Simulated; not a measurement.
**Nudged elastic band run: Ba4Ti4HO12F**

The input (input.yaml):

```yaml
crystal:
  lattice:
    - [5.651197, 0.0, 0.0]
    - [0.0, 7.992, 0.0]
    - [0.0, 0.0, 17.238398]
  atoms:
    - { symbol: Ba, position: [0.0, 0.0, 0.05801] }
    - { symbol: Ti, position: [0.5, 0.25, 0.05801] }
    - { symbol: O, position: [0.7571947, 0.25270588, 0.11340766] }
    - { symbol: O, position: [0.23595657, 0.25055995, 0.1106289] }
    - { symbol: O, position: [0.5, 0.0, 0.05801] }
    - { symbol: Ba, position: [0.53034783, 0.00850534, 0.34471509] }
    - { symbol: Ti, position: [0.0267012, 0.23727625, 0.22978149] }
    - { symbol: O, position: [0.27621392, 0.24664414, 0.28854527] }
    - { symbol: O, position: [0.78740698, 0.24701703, 0.29350519] }
    - { symbol: O, position: [0.009163, -0.00533368, 0.1989696] }
    - { symbol: Ba, position: [0.0, 0.5, 0.05801] }
    - { symbol: Ti, position: [0.5, 0.75, 0.05801] }
    - { symbol: O, position: [0.75144489, 0.74744064, 0.11535655] }
    - { symbol: O, position: [0.23239512, 0.74977153, 0.10913616] }
    - { symbol: O, position: [0.5, 0.5, 0.05801] }
    - { symbol: Ba, position: [0.53757673, 0.49464267, 0.24920461] }
    - { symbol: Ti, position: [0.04328111, 0.7573728, 0.22700469] }
    - { symbol: O, position: [0.29907766, 0.76336002, 0.27972766] }
    - { symbol: O, position: [0.81583822, 0.74066911, 0.30510513] }
    - { symbol: O, position: [0.02229662, 0.50585988, 0.19940701] }
    - { symbol: F, position: [0.85260607, -0.11219472, 0.42953782] }
    - { symbol: H, position: [0.86012071, -0.21726672, 0.3604334] }
basis:
  ecutwfc: 420.0
kpoints:
  mp_grid: { grid: [3, 2, 1] }
hamiltonian:
  xc: pbe
  dispersion: d3bj
  pseudopotentials: { kind: paw, paw: { folder: soft_1 } }
scf:
  occupations: { method: gaussian, width: 0.02 }
  lower_state_search: "off"
neb:
  images: 5
  f_tol: 0.05
  initial_path: idpp
  max_iterations: 45
  constraints: [{ sites: [0, 1, 4, 10, 11, 14] }]
  final_atoms:
    - { symbol: Ba, position: [0.0, 0.0, 0.05801003] }
    - { symbol: Ti, position: [0.50000003, 0.25, 0.05801003] }
    - { symbol: O, position: [0.76809911, 0.25024996, 0.10889477] }
    - { symbol: O, position: [0.24877194, 0.25273, 0.11549967] }
    - { symbol: O, position: [0.50000003, 0.0, 0.05801003] }
    - { symbol: Ba, position: [0.46868763, -0.00861505, 0.34471134] }
    - { symbol: Ti, position: [-0.04361334, 0.24253986, 0.22691039] }
    - { symbol: O, position: [0.18342731, 0.2591417, 0.30509947] }
    - { symbol: O, position: [0.7002042, 0.23618275, 0.27945404] }
    - { symbol: O, position: [-0.00901324, 0.00521116, 0.19885344] }
    - { symbol: Ba, position: [0.0, 0.5, 0.05801003] }
    - { symbol: Ti, position: [0.50000003, 0.75, 0.05801003] }
    - { symbol: O, position: [0.76477271, 0.74945822, 0.1101887] }
    - { symbol: O, position: [0.24367363, 0.74713434, 0.11382776] }
    - { symbol: O, position: [0.50000003, 0.5, 0.05801003] }
    - { symbol: Ba, position: [0.46233611, 0.50523829, 0.24907269] }
    - { symbol: Ti, position: [-0.0269932, 0.76261988, 0.229738] }
    - { symbol: O, position: [0.21142662, 0.7525543, 0.29379312] }
    - { symbol: O, position: [0.72268642, 0.75364892, 0.28816533] }
    - { symbol: O, position: [-0.02296214, 0.49422609, 0.19948351] }
    - { symbol: F, position: [0.1466065, 0.11229665, 0.42961617] }
    - { symbol: H, position: [0.13885346, 0.21727076, 0.36049229] }
  order_check: true
```

Launched with:

```bash
$ dft run input.yaml --threads 4 --pin off --max-ram 10240MiB --backend cpu --events-out ev --progress --plain --runs-dir out
```

Output, in part (warnings, iteration lines):

```
NEB end point (image 0): max|allowed force component| = 2.700e-2 eV/Å (the criterion of neb.relax_end_points is 1.000e-2)
NEB end point (image 6): max|allowed force component| = 2.597e-2 eV/Å (the criterion of neb.relax_end_points is 1.000e-2)
NEB iter   1: max|band force component| = 4.288e0 eV/Å  barrier→ = 4.2493 eV  barrier← = 4.2496 eV  Δτ_max = 0.2000 Å  (132 SCF iters)
NEB iter   2: max|band force component| = 4.938e0 eV/Å  barrier→ = 2.4862 eV  barrier← = 2.4864 eV  Δτ_max = 0.1041 Å  (61 SCF iters)
NEB iter   3: max|band force component| = 2.366e0 eV/Å  barrier→ = 1.5569 eV  barrier← = 1.5572 eV  Δτ_max = 0.1037 Å  (55 SCF iters)
NEB iter   4: max|band force component| = 3.967e0 eV/Å  barrier→ = 1.4736 eV  barrier← = 1.4739 eV  Δτ_max = 0.0507 Å  (55 SCF iters)
NEB iter   5: max|band force component| = 9.027e-1 eV/Å  barrier→ = 1.2483 eV  barrier← = 1.2485 eV  Δτ_max = 0.1025 Å  (53 SCF iters)
NEB iter   6: max|band force component| = 8.141e-1 eV/Å  barrier→ = 1.1684 eV  barrier← = 1.1687 eV  Δτ_max = 0.1031 Å  (55 SCF iters)
NEB iter   7: max|band force component| = 3.274e-1 eV/Å  barrier→ = 1.1234 eV  barrier← = 1.1236 eV  CI = image 3  Δτ_max = 0.1036 Å  (55 SCF iters)
NEB iter   8: max|band force component| = 2.975e-1 eV/Å  barrier→ = 1.1150 eV  barrier← = 1.1152 eV  CI = image 3  Δτ_max = 0.1010 Å  (52 SCF iters)
[... lines left out ...]
NEB iter  45: max|band force component| = 9.178e-2 eV/Å  barrier→ = 0.8648 eV  barrier← = 0.8650 eV  CI = image 3  Δτ_max = 0.0505 Å  (36 SCF iters)
Error: NEB band did not converge after 45 iterations: max|band force component| = 9.18e-2 eV/Å (threshold 5.0e-2); raise `neb.max_iterations` in a new run, which can start from the last band evaluated (`neb.initial_path`, with `crystal.atoms` and `neb.final_atoms` set to its first and last images), …
```

The run ended unconverged. The band didn't meet its force threshold, so its energies are provisional: the largest band force was still 0.09 eV/Å, and over the last iterations the top stayed at 0.87 eV. Neighbouring images lie up to 3.4 Å apart, so the band is torn or far too coarse. Limits of this set-up: coarse k mesh, thin slab, slab without dipole correction, a typed lattice constant that wasn't relaxed here.

Final band (atoms are numbered from 1 in the order of the input):

| image | path coordinate (Å) | energy (eV) | O19–H22 (Å) | O8–H22 (Å) |
| --- | --- | --- | --- | --- |
| 0 | 0.00 | 0.00 | 1.04 | 4.56 |
| 1 | 1.13 | 0.04 | 1.05 | 4.39 |
| 2 | 2.25 | 0.31 | 1.44 | 3.80 |
| 3 | 3.38 | 0.86 | 2.48 | 2.83 |
| 4 | 6.80 | 0.03 | 4.14 | 3.13 |
| 5 | 10.22 | 0.29 | 4.89 | 1.28 |
| 6 | 13.64 | 0.00 | 4.56 | 1.04 |

Run time: 56 min on 4 threads of Arm Neoverse V1 (shared host), peak memory 3.6 GiB.
